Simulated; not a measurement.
# YRh: varying the input, part 2 of 2

Aim: change settings of a sound input for YRh at random, sound and unsound, see how each run ends, and step back from each failure until it runs.

DFT PBE, scalar-relativistic, plane waves, PAW for the reference; the trials change it, as their inputs show. Earlier steps stand in the parts before.

These settings were drawn at random to show what each does; none of the numbers is a converged property of the crystal.

The input of step 2, to which the differences refer:

```yaml
crystal:
  lattice:
    - [3.407, 0.0, 0.0]
    - [0.0, 3.407, 0.0]
    - [0.0, 0.0, 3.407]
  atoms:
    - { symbol: "Y", position: [0.5, 0.5, 0.5] }
    - { symbol: Rh, position: [0.0, 0.0, 0.0] }
basis:
  ecutwfc: 420
kpoints:
  mp_grid: { grid: [4, 4, 4] }
hamiltonian:
  xc: pbe
scf:
  occupations: { method: gaussian, width: 0.1 }
output:
  forces: true
  stress: true
  eigenvalues: true
```

## 7. Trial 5

Edit input.yaml of step 2 so:

```diff
@@ -8,2 +8,3 @@
     - { symbol: Rh, position: [0.0, 0.0, 0.0] }
+  symmetry: { detect: true }
 basis:
@@ -15,3 +16,3 @@
 scf:
-  occupations: { method: gaussian, width: 0.1 }
+  occupations: { method: tetrahedron }
 output:
```

Command:

```sh
> dft run input.yaml --threads 1 --pin off --max-ram 1331MiB --backend cpu --events-out ev --progress --plain --runs-dir out
```

Output, shortened:

```text
Warning: output.forces, output.stress, relax.cell or npt_langevin: where a Kohn–Sham band that disperses or a degenerate level is filled in part under the method tetrahedron, the forces or the stress that this run publishes need not agree with its energy (scf.occupations.method in the [...]
Warning: RAYON_NUM_THREADS=1 ignored (pool sized by the plan → 1); use --threads N
band count auto-derived: 19 (N_el = 28.0; filled up to band 14; 18 by the electrons, moments and atoms)
[...]
Pseudopotentials: kind: paw
Pseudopotential: Y, paw, valence charge 11, recommended cutoff 420 eV (normal), Y.paw
Pseudopotential: Rh, paw, valence charge 17, recommended cutoff 420 eV (normal), Rh.paw
Functional definition: PBE
[...]
Crystal: 2 atoms, lattice volume = 39.547 Å³
Basis set: ecut = 420 eV, 751 PW (Γ), exchange–correlation on 48×48×48 points (8 copies of the dense FFT grid, shifted against one another)
Bands: 19, of which v1, the nominal top of the filled ones, is band 14 counted from 1 (13 counted from 0)
Symmetry: 48 space group operations
[...]
SCF converged after 7 iterations
Stability not checked: this state was not tested for a lower state beside it, because cold or Methfessel-Paxton smearing, or corrected tetrahedra, fill the levels in a way that the test cannot read (fill_not_monotonic; see scf.lower_state_search)
Free energy (F): -10252.915451 eV
[...]
E sigma→0 (E₀):  -10252.915451 eV
Entropy (-TS):   -0.059142 eV (-29.571 meV/atom)
Fermi energy:    15.616078 eV
[...]
--- Forces (eV/Å), atoms counted from 1 ---
  atom   1  Y      0.00000000    -0.00000000    -0.00000000
  atom   2  Rh     0.00000000    -0.00000000     0.00000000
[...]
--- Stress (GPa, compression-positive) ---
        4.172744       0.000000       0.000000
        0.000000       4.172744       0.000000
        0.000000       0.000000       4.172744
  P = ⅓ Tr σ = 4.1727 GPa (41.727 kbar)
--- Band table (eV; the first three rows and the last of 10) ---
  k-point 0: bands = ["-62.4284", "-30.3387", "-30.3387", "-30.3387", "-26.4180", "-6.2418", "-6.2418", "-6.2418", "9.7804", "11.7216", "11.7216", "13.9264", "13.9264", "13.9264", "17.8820", "17.8820", "21.6026", "21.6026", "21.6026"]
[...]
```

It took 1.6 s on 1 thread of an x86-64 CPU, shared host; peak memory 0.29 GiB.

The run converges in 7 SCF iterations on 10 irreducible k-points: energy 16.8 meV per atom below the reference, pressure 4.17 GPa, no gap on the mesh. It warns that forces and stress under tetrahedra may miss the energy's slope.

## 8. Trial 6

Edit input.yaml of step 2 so:

```diff
@@ -15,3 +15,4 @@
 scf:
-  occupations: { method: gaussian, width: 0.1 }
+  occupations: { method: cold, width: 0.091 }
+  convergence: { dr2_threshold: "1e-7 eV" }
 output:
```

Command:

```sh
> dft run input.yaml --threads 1 --pin off --max-ram 1331MiB --backend cpu --events-out ev --progress --plain --runs-dir out
```

Output, shortened:

```text
Warning: output.stress: scf.convergence.dr2_threshold = 1e-7 eV (the SCF's general default) is looser than the 2e-10 eV advised for a printed stress (1e-10 eV for each atom of the cell: 2). What an SCF threshold leaves in a stress goes as its square root, and in the free energy as the [...]
Warning: RAYON_NUM_THREADS=1 ignored (pool sized by the plan → 1); use --threads N
[...]
Pseudopotentials: kind: paw
Pseudopotential: Y, paw, valence charge 11, recommended cutoff 420 eV (normal), Y.paw
Pseudopotential: Rh, paw, valence charge 17, recommended cutoff 420 eV (normal), Rh.paw
Functional definition: PBE
[...]
Crystal: 2 atoms, lattice volume = 39.547 Å³
Basis set: ecut = 420 eV, 751 PW (Γ), exchange–correlation on 48×48×48 points (8 copies of the dense FFT grid, shifted against one another)
Bands: 18, of which v1, the nominal top of the filled ones, is band 14 counted from 1 (13 counted from 0)
Symmetry: 48 space group operations
Space group: Pm-3m (ITA 221), of the structure as read, at distance tolerance 3.4e-5 Å
k-points: 10 of 64
[...]
SCF converged after 6 iterations
Stability not checked: this state was not tested for a lower state beside it, because cold or Methfessel-Paxton smearing, or corrected tetrahedra, fill the levels in a way that the test cannot read (fill_not_monotonic; see scf.lower_state_search)
Free energy (F): -10252.883425 eV
[...]
E sigma→0 (E₀):  -10252.880962 eV
Entropy (-TS):   -0.007389 eV (-3.694 meV/atom)
Fermi energy:    15.603734 eV
[...]
--- Forces (eV/Å), atoms counted from 1 ---
  atom   1  Y      0.00000000    -0.00000000    -0.00000000
  atom   2  Rh    -0.00000000     0.00000000    -0.00000000
[...]
--- Stress (GPa, compression-positive) ---
        4.596960       0.000000       0.000000
       -0.000000       4.596960       0.000000
        0.000000       0.000000       4.596960
  P = ⅓ Tr σ = 4.5970 GPa (45.970 kbar)
--- Band table (eV; the first three rows and the last of 10) ---
  k-point 0: bands = ["-62.4432", "-30.3532", "-30.3532", "-30.3532", "-26.4279", "-6.2503", "-6.2503", "-6.2503", "9.7773", "11.7140", "11.7140", "13.9154", "13.9154", "13.9154", "17.8732", "17.8732", "21.5971", "21.5971"]
[...]
```

Run time: 1.7 s. Hardware: 1 thread of an x86-64 CPU, shared host; peak memory 0.3 GiB.

The run converges in 6 SCF iterations on 10 irreducible k-points: energy 0.44 meV per atom above the reference, pressure 4.60 GPa, no gap on the mesh. It warns that the typed SCF threshold is loose for the stress.

## 9. Trial 7

The input, input.yaml:

```yaml
crystal:
  lattice:
    - [3.407, 0.0, 0.0]
    - [0.0, 3.407, 0.0]
    - [0.0, 0.0, 3.407]
  atoms:
    - { symbol: "Y", position: [0.2872937137, 0.3470370701, 0.7373103213] }
    - { symbol: Rh, position: [-0.0805319254, -0.1002461774, -0.1690712256] }
basis:
  ecutwfc: 390
kpoints:
  mp_grid: { grid: [4, 4, 4] }
hamiltonian:
  xc: pbe
scf:
  occupations: { method: gaussian, width: 0.1 }
  max_iter: 88
output:
  forces: true
  stress: true
  eigenvalues: true
```

Command:

```sh
> dft run input.yaml --threads 1 --pin off --max-ram 1331MiB --backend cpu --events-out ev --progress --plain --runs-dir out
```

Output, shortened:

```text
Warning: basis.ecutwfc = 390 eV is below the records' recommended 420 eV, and the density's cutoff is lower with it unless basis.ecutrho_ratio is high enough to keep the records' density cutoff: compare with a run at a higher cutoff
Warning: RAYON_NUM_THREADS=1 ignored (pool sized by the plan → 1); use --threads N
[...]
Pseudopotentials: kind: paw
Pseudopotential: Y, paw, valence charge 11, recommended cutoff 420 eV (normal), Y.paw
Pseudopotential: Rh, paw, valence charge 17, recommended cutoff 420 eV (normal), Rh.paw
Functional definition: PBE
[...]
Crystal: 2 atoms, lattice volume = 39.547 Å³
Basis set: ecut = 390 eV, 739 PW (Γ), exchange–correlation on 48×48×48 points (8 copies of the dense FFT grid, shifted against one another)
Bands: 18, of which v1, the nominal top of the filled ones, is band 14 counted from 1 (13 counted from 0)
Symmetry: 1 space group operations
Space group: P1 (ITA 1), of the structure as read, at distance tolerance 3.4e-5 Å
k-points: 36 of 64 (time reversal used)
[...]
SCF iter   1: F=—  HF=-10248.940426 eV  |F-HF|=—  |Δ(HF+E_count)|=         —  Δρ=2.06e-2  dr2=1.27e-1  ethr=1.77e-3  ⟨swp⟩=5.4  Hψ=3016  notcnv=0
[...]
SCF iter   6: F=-10248.921663 eV  HF=-10248.921663 eV  |F-HF|=7.14e-8  |Δ(HF+E_count)|=   2.34e-7  Δρ=2.45e-5  dr2=9.14e-8  ethr=3.57e-10  ⟨swp⟩=3.2  Hψ=2828  notcnv=0
[...]
SCF converged after 6 iterations
Free energy (F): -10248.921663 eV
[...]
E sigma→0 (E₀):  -10248.919685 eV
Entropy (-TS):   -0.003956 eV (-1.978 meV/atom)
Fermi energy:    15.616525 eV
[...]
--- Forces (eV/Å), atoms counted from 1 ---
  atom   1  Y      7.50130862     4.37432288    -2.59371752
  atom   2  Rh    -7.50137222    -4.37416747     2.59370176
[...]
--- Stress (GPa, compression-positive) ---
       63.444573      16.850925      -9.107025
       16.850935      83.487717      -5.580015
       -9.107024      -5.580011      -2.413936
  P = ⅓ Tr σ = 48.1728 GPa (481.728 kbar)
--- Band table (eV; the first three rows and the last of 36) ---
  k-point 0: bands = ["-63.0799", "-31.8534", "-31.1525", "-30.7418", "-26.2765", "-6.7122", "-6.6196", "-6.3285", "9.7981", "10.1734", "11.6164", "11.8855", "12.5319", "13.4604", "16.7218", "19.2293", "21.3163", "21.6666"]
[...]
```

It took 4.1 s on 1 thread of an x86-64 CPU, shared host; peak memory 0.33 GiB.

The run converges in 6 SCF iterations on 36 irreducible k-points: energy 1.98 eV per atom above the reference, pressure 48.17 GPa, largest force 9.063 eV/Å, no gap on the mesh. It warns that the cutoff lies under the recommended one.

## 10. Trial 8

Edit input.yaml of step 2 so:

```diff
@@ -8,2 +8,3 @@
     - { symbol: Rh, position: [0.0, 0.0, 0.0] }
+total_charge: 31
 basis:
@@ -16,2 +17,3 @@
   occupations: { method: gaussian, width: 0.1 }
+  max_iter: 66
 output:
@@ -20 +22,11 @@
   eigenvalues: true
+relax:
+  adjacent_minimum: "off"
+  f_tol: 0.02
+md:
+  timestep: 3.0
+  n_steps: 4
+  ensemble: nvt_nose_hoover
+  temperature: 100
+  initial_velocities: maxwell_boltzmann
+  seed: 78
```

Command:

```sh
> dft run input.yaml --threads 1 --pin off --max-ram 1331MiB --backend cpu --events-out ev --progress --plain --runs-dir out
```

Output:

```text
Error: YAML parse error: relax, md: an input makes one kind of run: give each of these sections an input of its own (the manual's quickstart, § A run on a saved structure, says how one follows another)
```

It took 0.05 s on 1 thread, shared host; peak memory 0.05 GiB.

The program refuses the input.

## 11. Trial 8, with the task set back

Edit input.yaml of step 10 so:

```diff
@@ -22,11 +22 @@
   eigenvalues: true
-relax:
-  adjacent_minimum: "off"
-  f_tol: 0.02
-md:
-  timestep: 3.0
-  n_steps: 4
-  ensemble: nvt_nose_hoover
-  temperature: 100
-  initial_velocities: maxwell_boltzmann
-  seed: 78
```

Command:

```sh
> dft run input.yaml --threads 1 --pin off --max-ram 1331MiB --backend cpu --events-out ev --progress --plain --runs-dir out
```

Output:

```text
Error: inconsistent input (total_charge): 31 leaves -3.000 electrons of the 28 valence electrons — a charged cell must keep at least one electron
```

Wall time 0.24 s (1 thread, shared host); peak memory 0.08 GiB.

The program refuses the input.

With the charge set back no drawn change is left, and the reference run shows that this converges.

## 12. Summary of the trials

What follows sums up all 2 parts.

| trial | keys drawn | first outcome | set back | last run, energy against the reference (per atom) | its CPU time |
| --- | --- | --- | --- | --- | --- |
| 1 | the wavefunction cutoff, the k-points, the mixing, the solver, the spin settings | converged | none | 308 meV | 4.7 s |
| 2 | the charge, the k-points | converged | none | n/a | 2.1 s |
| 3 | the structure, the occupations, the functional | converged | none | n/a | 3.5 s |
| 4 | the SCF limits, the k-points | converged | none | 310 meV | 1.2 s |
| 5 | the occupations, the symmetry keys | converged | none | -16.8 meV | 1.6 s |
| 6 | the SCF limits, the occupations | converged | none | 0.44 meV | 1.6 s |
| 7 | the structure, the wavefunction cutoff | converged | none | 1.98 eV | 3.9 s |
| 8 | the charge, the task | refused | the task, the charge | n/a | 0.21 s |

Of the 8 drawn inputs in this table 7 converged at once. Energies (at zero smearing) are compared only where functional, U, dispersion, potentials, charge, fields and number of atoms are the reference's. Settings here are deliberately varied, not converged.
